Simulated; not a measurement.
**YMnO3 (P6_3/mmc): magnetic orders compared**

Aim: compare the state of YMnO3 (P6_3/mmc) with parallel moments with one other state at the same geometry.

Program: an electronic-structure code. Level of theory: DFT PBE+U (U_eff = 3.9 eV on Mn 3d), scalar-relativistic, plane waves, PAW. These are calculated values, not measurements.

### 1 Starting point

The structure is hexagonal, space group P6_3/mmc (No. 194). Conventional cell: a = 3.624 Å, b = 3.624 Å, c = 11.355 Å, α = 90.00°, β = 90.00°, γ = 120.00°. Y (site symmetry -3m) is surrounded by 6 O at 2.30 Å. Around Mn (site symmetry -6m2) lie 5 O at 1.89 to 2.09 Å. Around O (site symmetry -6m2) lie 3 Mn at 2.09 Å. O (site symmetry 3m) has 1 Mn at 1.89 Å and 3 Y at 2.30 Å as nearest neighbours.

As a file:

```xyz
10
Lattice="3.6240 0.0000 0.0000 -1.8120 3.1384 0.0000 0.0000 0.0000 11.3546" Properties=species:S:1:pos:R:3 pbc="T T T"
Y     0.0000    0.0000    0.0000
Y     0.0000    0.0000    5.6773
Mn    0.0000    2.0923    2.8386
Mn    1.8120    1.0461    8.5159
O     0.0000    0.0000    2.8386
O     0.0000    0.0000    8.5159
O     0.0000    2.0923    0.9478
O     1.8120    1.0461    6.6251
O     0.0000    2.0923    4.7295
O     1.8120    1.0461   10.4068
```

This cell comes from an earlier session at PBE+U (U_eff = 3.9 eV on Mn 3d): 12.914 Å³/atom at 0.00 GPa, on a 8×8×2 mesh.

### 2 Coarse mesh, to find the state of the open shells

Contents of input.yaml:

```yaml
crystal:
  lattice:
    - [3.6239573861, 0.0, 0.0]
    - [-1.8119786931, 3.1384391586, 0.0]
    - [0.0, 0.0, 11.3545827138]
  atoms:
    - { symbol: "Y", position: [0.0, 0.0, 0.0] }
    - { symbol: "Y", position: [0.0, 0.0, 0.5] }
    - { symbol: Mn, position: [0.3333333333, 0.6666666667, 0.25], spin: 4.0 }
    - { symbol: Mn, position: [0.6666666667, 0.3333333333, 0.75], spin: -4.0 }
    - { symbol: O, position: [0.0, 0.0, 0.25] }
    - { symbol: O, position: [0.0, 0.0, 0.75] }
    - { symbol: O, position: [0.3333333333, 0.6666666667, 0.0834708307] }
    - { symbol: O, position: [0.6666666667, 0.3333333333, 0.5834708307] }
    - { symbol: O, position: [0.3333333333, 0.6666666667, 0.4165291693] }
    - { symbol: O, position: [0.6666666667, 0.3333333333, 0.9165291693] }
basis:
  ecutwfc: 420
  ecutrho_ratio: 4
kpoints:
  mp_grid: { grid: [5, 5, 2] }
hamiltonian:
  xc: pbe
  hubbard: { sites: [{ species: Mn, l: d, u_eff: 3.9 }] }
scf:
  occupations: { method: gaussian, width: 0.05 }
output:
  forces: true
  stress: true
  eigenvalues: true
  populations: true
  hubbard: { sites: [{ species: Mn, l: d }] }
magnetization:
  spin_polarized: true
```

Launch:

```
$ dft run input.yaml --threads 4 --pin off --max-ram 10240MiB --backend cpu --events-out ev --progress --plain --runs-dir out
```

What it wrote:

```text
Warning: RAYON_NUM_THREADS=4 ignored (pool sized by the plan → 4); use --threads N
Y: projections on atomic orbitals take those of the free atom [Ar 3d10] 4s2 4p6 4d1 5s2, of charge +0.00 (hamiltonian.pseudopotentials.projection_atoms); the dataset's partial waves leave at most 3.7e-6 of an orbital's norm unspanned inside its sphere
Mn: projections on atomic orbitals take those of the free atom [Ne] 3s2 3p6 3d5 4s2, of charge +0.00 (hamiltonian.pseudopotentials.projection_atoms); the dataset's partial waves leave at most 9.0e-7 of an orbital's norm unspanned inside its sphere
O: projections on atomic orbitals take those of the free atom [He] 2s2 2p4, of charge +0.00 (hamiltonian.pseudopotentials.projection_atoms); the dataset's partial waves leave at most 1.9e-8 of an orbital's norm unspanned inside its sphere
Engine: dft, aarch64-unknown-linux-gnu
Pseudopotentials: kind: paw
Pseudopotential: Y, paw, valence charge 11, recommended cutoff 420 eV (normal), Y.paw
Pseudopotential: Mn, paw, valence charge 15, recommended cutoff 420 eV (normal), Mn.paw
Pseudopotential: O, paw, valence charge 6, recommended cutoff 420 eV (normal), O.paw
Functional definition: PBE
  parameter kappa = 0.804
  parameter beta = 0.06672455060314922
  exchange = pbe_x(kappa = kappa, mu = beta*pi^2/3)
  correlation = pbe_c(beta = beta)
Crystal: 10 atoms, lattice volume = 129.142 Å³
Basis set: ecut = 420 eV, 2485 PW (Γ), exchange–correlation on 50×50×160 points (8 copies of the dense FFT grid, shifted against one another)
Bands: 58, of which v1, the nominal top of the filled ones, is band 44 counted from 1 (43 counted from 0)
Symmetry: 12 space group operations
Space group: P-6m2 (ITA 187), of the structure as read, at distance tolerance 5.1e-5 Å
Magnetic group: BNS 194.267 (UNI 1497), of the structure as read, at distance tolerance 5.1e-5 Å
k-points: 10 of 50 (time reversal used)
Non-local potential: Y, projectors of the file, l = 0: 3, l = 1: 2, l = 2: 2, l = 3: 1
Non-local potential: Mn, projectors of the file, l = 0: 3, l = 1: 2, l = 2: 3, l = 3: 1
Non-local potential: O, projectors of the file, l = 0: 2, l = 1: 2, l = 2: 1
PAW form: soft (Blöchl's): semilocal exchange-correlation on the pseudo side does not see the compensation charge
PAW one-centre angular grid: Y, 590 points (default); XC on 64 Gauss nodes
PAW one-centre angular grid: Mn, 590 points (default); XC on 64 Gauss nodes
PAW one-centre angular grid: O, 110 points (default); XC on 64 Gauss nodes
Initial density: superposition of atomic densities (chi_scale 0.1, normalization cell, long waves kept (reshape's long-wave potential 0.01 eV rms))
Starting moments: Σ|m| = 8 μB on 2 of 10 sites
Starting magnetic order: antiferromagnet; an inversion exchanges its spin sublattices: spin-degenerate at every k-point
Initial wavefunctions: pseudopotential atomic-orbital guess
Functional: x = pbe(κ = 0.804, μ = 0.2195149727645171), c = pbe(β = 0.06672455060314922)
SCF iter   1: F=—  HF=-18909.577444 eV  |F-HF|=—  |Δ(HF+E_count)|=         —  Δρ=6.56e-2 (↑6.56e-2 ↓6.56e-2)  dr2=1.85e1  dr2_m=5.59e-1  M=0.000 μB ∫|m|=8.657 μB  β_m=1.00  ethr=3.10e-3  ⟨swp⟩=5.1  Hψ=3763  notcnv=0  defer=17
preconditioner: auto → Resta (q_TF=auto, 2.559 Å⁻¹)  ε∞=5.2  [insulator: Δε(μ)=0.345 eV  Ē_g=13.119 eV  σ=0.050 eV  W_gap=0.83  n_scr=38 (ndim 8)  ℏωp=26.9 eV  f_vac=0.000  D(μ)=3.93/eV (n_scr^D=38)  ε∞_Penn≈5.2]
spin=Collinear: Resta preconditioning applied to the charge; magnetization (m = ρ↑ − ρ↓) channel mixes plain (no charge-response kernel on spin).
SCF iter   2: F=—  HF=-18907.401609 eV  |F-HF|=—  |Δ(HF+E_count)|=    2.18e0  Δρ=2.28e-2 (↑2.28e-2 ↓2.28e-2)  dr2=2.13e0  dr2_m=1.51e-1  M=0.000 μB ∫|m|=8.928 μB  β_m=1.00  ethr=3.10e-3  ⟨swp⟩=3.0  Hψ=2462  notcnv=0  defer=140
preconditioner: auto → Kerker (q_TF=auto, 2.559 Å⁻¹)  [metal: Δε(μ)=0.003 eV  Ē_g=13.646 eV  σ=0.050 eV  W_gap=0.03  n_scr=38 (ndim 8)  ℏωp=26.9 eV  f_vac=0.000  D(μ)=1.80/eV (n_scr^D=4)]
spin=Collinear: Kerker preconditioning applied to the charge; magnetization (m = ρ↑ − ρ↓) channel mixes plain (no charge-response kernel on spin).
SCF iter   3: F=—  HF=-18907.579640 eV  |F-HF|=—  |Δ(HF+E_count)|=   1.78e-1  Δρ=1.52e-2 (↑1.52e-2 ↓1.52e-2)  dr2=1.35e0  dr2_m=6.80e-3  M=-0.000 μB ∫|m|=8.960 μB  β_m=1.00  ethr=2.42e-3  ⟨swp⟩=2.0  Hψ=1462  notcnv=0  defer=146
SCF iter   4: F=—  HF=-18907.677838 eV  |F-HF|=—  |Δ(HF+E_count)|=   9.82e-2  Δρ=7.20e-3 (↑7.19e-3 ↓7.20e-3)  dr2=3.32e-1  dr2_m=7.71e-4  M=0.000 μB ∫|m|=8.963 μB  β_m=0.30  ethr=1.53e-3  ⟨swp⟩=2.2  Hψ=1656  notcnv=0  defer=146
SCF iter   5: F=—  HF=-18907.794127 eV  |F-HF|=—  |Δ(HF+E_count)|=   1.16e-1  Δρ=6.80e-3 (↑6.80e-3 ↓6.79e-3)  dr2=2.19e-1  dr2_m=8.99e-3  M=-0.000 μB ∫|m|=8.898 μB  β_m=0.30  ethr=3.77e-4  ⟨swp⟩=2.9  Hψ=1694  notcnv=0  defer=146
SCF iter   6: F=—  HF=-18907.850614 eV  |F-HF|=—  |Δ(HF+E_count)|=   5.65e-2  Δρ=3.69e-3 (↑3.69e-3 ↓3.69e-3)  dr2=5.65e-2  dr2_m=3.49e-3  M=0.000 μB ∫|m|=8.882 μB  β_m=0.30  ethr=2.49e-4  ⟨swp⟩=2.3  Hψ=1466  notcnv=0  defer=160
SCF iter   7: F=—  HF=-18907.910568 eV  |F-HF|=—  |Δ(HF+E_count)|=   6.00e-2  Δρ=4.04e-3 (↑4.04e-3 ↓4.04e-3)  dr2=6.68e-2  dr2_m=9.59e-4  M=-0.000 μB ∫|m|=8.873 μB  β_m=1.00  ethr=6.42e-5  ⟨swp⟩=3.3  Hψ=2058  notcnv=0  defer=160
SCF iter   8: F=—  HF=-18907.921765 eV  |F-HF|=—  |Δ(HF+E_count)|=   1.12e-2  Δρ=1.12e-3 (↑1.12e-3 ↓1.12e-3)  dr2=3.23e-3  dr2_m=7.06e-4  M=0.000 μB ∫|m|=8.834 μB  β_m=0.30  ethr=6.42e-5  ⟨swp⟩=2.3  Hψ=1904  notcnv=0  defer=162
SCF iter   9: F=—  HF=-18907.932749 eV  |F-HF|=—  |Δ(HF+E_count)|=   1.10e-2  Δρ=1.28e-3 (↑1.28e-3 ↓1.28e-3)  dr2=2.13e-3  dr2_m=1.27e-3  M=-0.000 μB ∫|m|=8.812 μB  β_m=0.30  ethr=3.67e-6  ⟨swp⟩=2.0  Hψ=1476  notcnv=0  defer=162
Mixer restart at iter 9: flushing history
spin-set hold released at iteration 9 (site moments contracting): the magnetisation degrees of freedom join the quasi-Newton model from the next iteration; the mixer history was flushed
SCF iter  10: F=—  HF=-18907.939559 eV  |F-HF|=—  |Δ(HF+E_count)|=   6.81e-3  Δρ=1.15e-3 (↑1.15e-3 ↓1.15e-3)  dr2=1.40e-3  dr2_m=1.19e-3  M=0.000 μB ∫|m|=8.796 μB  β_m=0.65  ethr=2.43e-6  ⟨swp⟩=2.0  Hψ=1894  notcnv=0  defer=162
SCF iter  11: F=—  HF=-18907.950909 eV  |F-HF|=—  |Δ(HF+E_count)|=   1.13e-2  Δρ=9.24e-4 (↑9.24e-4 ↓9.19e-4)  dr2=1.64e-3  dr2_m=6.96e-4  M=-0.001 μB ∫|m|=8.731 μB  β_m=0.82  ethr=1.59e-6  ⟨swp⟩=2.3  Hψ=2004  notcnv=0  defer=162
SCF iter  12: F=—  HF=-18907.951336 eV  |F-HF|=—  |Δ(HF+E_count)|=   4.28e-4  Δρ=4.96e-4 (↑4.96e-4 ↓4.77e-4)  dr2=7.79e-4  dr2_m=3.85e-5  M=0.002 μB ∫|m|=8.709 μB  β_m=0.79  ethr=1.59e-6  ⟨swp⟩=2.0  Hψ=2043  notcnv=0  defer=162
SCF iter  13: F=—  HF=-18907.951295 eV  |F-HF|=—  |Δ(HF+E_count)|=   4.08e-5  Δρ=2.39e-4 (↑1.83e-4 ↓2.39e-4)  dr2=1.84e-4  dr2_m=9.56e-6  M=-0.002 μB ∫|m|=8.704 μB  β_m=0.88  ethr=8.86e-7  ⟨swp⟩=2.0  Hψ=1470  notcnv=0  defer=162
SCF iter  14: F=—  HF=-18907.951294 eV  |F-HF|=—  |Δ(HF+E_count)|=   1.61e-6  Δρ=2.27e-4 (↑2.27e-4 ↓1.91e-4)  dr2=2.69e-4  dr2_m=1.89e-5  M=0.005 μB ∫|m|=8.702 μB  β_m=0.74  ethr=2.10e-7  ⟨swp⟩=2.0  Hψ=1811  notcnv=0  defer=162
SCF iter  15: F=—  HF=-18907.951281 eV  |F-HF|=—  |Δ(HF+E_count)|=   1.25e-5  Δρ=4.02e-5 (↑4.02e-5 ↓3.91e-5)  dr2=1.16e-5  dr2_m=1.91e-7  M=-0.000 μB ∫|m|=8.701 μB  β_m=0.71  ethr=2.10e-7  ⟨swp⟩=1.5  Hψ=1016  notcnv=0  defer=162
SCF iter  16: F=—  HF=-18907.951281 eV  |F-HF|=—  |Δ(HF+E_count)|=   6.40e-7  Δρ=1.63e-5 (↑1.62e-5 ↓1.63e-5)  dr2=3.96e-6  dr2_m=1.48e-8  M=-0.000 μB ∫|m|=8.701 μB  β_m=0.86  ethr=1.32e-8  ⟨swp⟩=2.0  Hψ=1522  notcnv=0  defer=162
SCF iter  17: F=—  HF=-18907.951281 eV  |F-HF|=—  |Δ(HF+E_count)|=   2.42e-7  Δρ=1.44e-5 (↑1.35e-5 ↓1.44e-5)  dr2=1.23e-6  dr2_m=2.54e-8  M=0.000 μB ∫|m|=8.701 μB  β_m=0.85  ethr=4.50e-9  ⟨swp⟩=2.0  Hψ=1389  notcnv=0  defer=162
SCF iter  18: F=—  HF=-18907.951281 eV  |F-HF|=—  |Δ(HF+E_count)|=   6.89e-8  Δρ=8.29e-6 (↑8.24e-6 ↓8.29e-6)  dr2=4.30e-7  dr2_m=8.26e-9  M=0.000 μB ∫|m|=8.701 μB  β_m=0.74  ethr=1.40e-9  ⟨swp⟩=2.0  Hψ=1802  notcnv=0  defer=162
SCF iter  19: F=-18907.951281 eV  HF=-18907.951281 eV  |F-HF|=1.69e-8  |Δ(HF+E_count)|=   6.81e-8  Δρ=4.85e-6 (↑2.86e-6 ↓4.85e-6)  dr2=4.87e-8  dr2_m=3.20e-9  M=-0.000 μB ∫|m|=8.701 μB  ethr=1.14e-10  ⟨swp⟩=9.8  Hψ=5521  notcnv=0
SCF 1 converged in 19 iterations: F = -18907.951281 eV  dr2 = 4.87e-8
SCF converged after 19 iterations
Magnetization: -0.0000 μB (44.0000 up, 44.0000 down)
Absolute magnetization: 8.7234 μB (∫|ρ↑−ρ↓|, with the PAW one-centre terms)
Spin contamination: 4.2087 ħ² per cell (⟨S²⟩ above its minimum at these occupations)
Per-site moments (μB) at R_I (Å): [(-9.707306432676218e-8, 0.9474909721047658), (-9.707306407917038e-8, 0.9474909721047658), (3.383907800523963, 0.779983556169367), (-3.3839156937657626, 0.779983556169367), (-0.05078086406402299, 0.8630707686142919), (0.05078225718838488, 0.8630707686142919), (-0.02050439089025555, 0.7799835561693671), (0.020504309509590906, 0.779983556169367), (-0.020504390890255197, 0.779983556169367), (0.020504309509590708, 0.779983556169367)]
Free energy (F): -18907.951281 eV
Harris-Foulkes:  -18907.951281 eV  (|F-HF|=1.69e-8)
Internal energy: -18907.949028 eV  (E = F + TS)
E sigma→0 (E₀):  -18907.950154 eV
Entropy (-TS):   -0.002253 eV (-0.225 meV/atom)
Fermi energy:    9.707383 eV
--- Per-component energies (eV) ---
  E_band       = -816.599455
  E_kinetic    = 2257.289294
  E_local      = -7845.425449  (includes V_loc(G=0)·N_el)
  E_nonlocal   = 877.570031
  E_hartree    = 3039.039214
  E_xc         = -1016.887869
  E_vxc        = -1254.009417  (∫ρ·V_xc dr)
  E_hubbard    = 2.902330  (on-site DFT+U / exact-exchange correction)
  E_vhub       = -13.949514  (the Hubbard potential's part of the band-sum identity)
  E_paw        = -9200.032978  (= ΣΔE_a)
  E_vpaw       = -916.156459  (= ΣTr[D̂ρ^β])
  E_aug_tail   = 0.014478  (compensation charges beyond the density's cutoff)
  E_ewald      = -7022.418080
  E_smearing   = -0.002253  (= −TS)
  E_closure    = -0.000000  (closes the sum)
  Σ components = -18907.951281   (vs F -18907.951281, Δ=0.00e0)
--- Forces (eV/Å), atoms counted from 1 ---
  atom   1  Y      0.00000000     0.00000000    -0.00000223
  atom   2  Y      0.00000000     0.00000000     0.00000223
  atom   3  Mn    -0.00000000     0.00000000     0.00000000
  atom   4  Mn     0.00000000    -0.00000000    -0.00000000
  atom   5  O      0.00000000    -0.00000000    -0.00000000
  atom   6  O     -0.00000000     0.00000000     0.00000000
  atom   7  O      0.00000000     0.00000000    -0.00667274
  atom   8  O     -0.00000000     0.00000000    -0.00669019
  atom   9  O      0.00000000     0.00000000     0.00667274
  atom  10  O     -0.00000000     0.00000000     0.00669019
  max |Σ_I F_I| component: 7.46e-17 eV/Å
--- Stress (GPa, compression-positive) ---
       -0.040105       0.000000      -0.000000
        0.000000      -0.040105      -0.000000
       -0.000000      -0.000000       0.144242
  P = ⅓ Tr σ = 0.0213 GPa (0.213 kbar)
--- Band table (eV; the first three rows and the last of 20) ---
[... 4 lines left out ...]
Occupation matrices written to <dir>
--- Löwdin populations: 10 sites ---
  site symbol       q [e]    m [muB]
     0      Y      9.8698    -0.0000
     1      Y      9.8698    -0.0000
     2     Mn     13.5569     4.0160
     3     Mn     13.5569    -4.0160
     4      O      6.9138    -0.0177
     5      O      6.9137     0.0177
     6      O      6.7333    -0.0221
     7      O      6.7333     0.0221
     8      O      6.7333    -0.0221
     9      O      6.7333     0.0221
  spilling = 0.004382 (of n_electrons = 88.000000)
--- Occupation matrices: 2 shells (run DFT+U table (all-electron-ortho-atomic); ε = 5.93e-3) ---
  Mn2 d_3D: site group D3h (-6m2)
  Mn2 d_3D up     Tr n = 4.5289  λ = 0.570 0.982 0.982 0.998 0.998  [z2 1.00 A1'(1.00) | 2× x2-y2 0.50 E'(1.00) | 2× xz 0.50 E''(1.00)]
  Mn2 d_3D dn     Tr n = 0.5363  λ = 0.075 0.075 0.077 0.077 0.233  [4× xz 0.25 E''(0.50) | z2 1.00 A1'(1.00)]
  Mn3 d_3D: site group D3h (-6m2)
  Mn3 d_3D up     Tr n = 0.5363  λ = 0.075 0.075 0.077 0.077 0.233  [4× xz 0.25 E''(0.50) | z2 1.00 A1'(1.00)]
  Mn3 d_3D dn     Tr n = 4.5290  λ = 0.570 0.982 0.982 0.998 0.998  [z2 1.00 A1'(1.00) | 2× x2-y2 0.50 E'(1.00) | 2× xz 0.50 E''(1.00)]
  Tr n, λ and their labels are of the run-group-symmetrised matrices; stabiliser: 24 of 48 elements of G0×{1,Θ} (closed), max defect 1.3e-5 at τ = 1.3e-3
```

Run time: 9.4 s. Hardware: 4 threads of Arm Neoverse V1, shared host; peak memory 0.59 GiB.

In short: volume 12.914 Å³/atom, pressure 0.02 GPa, a metal on this mesh, moments in the atoms' spheres Mn 3.38, -3.38; O -0.05, 0.05 μB.

[end of part 1 of 2]
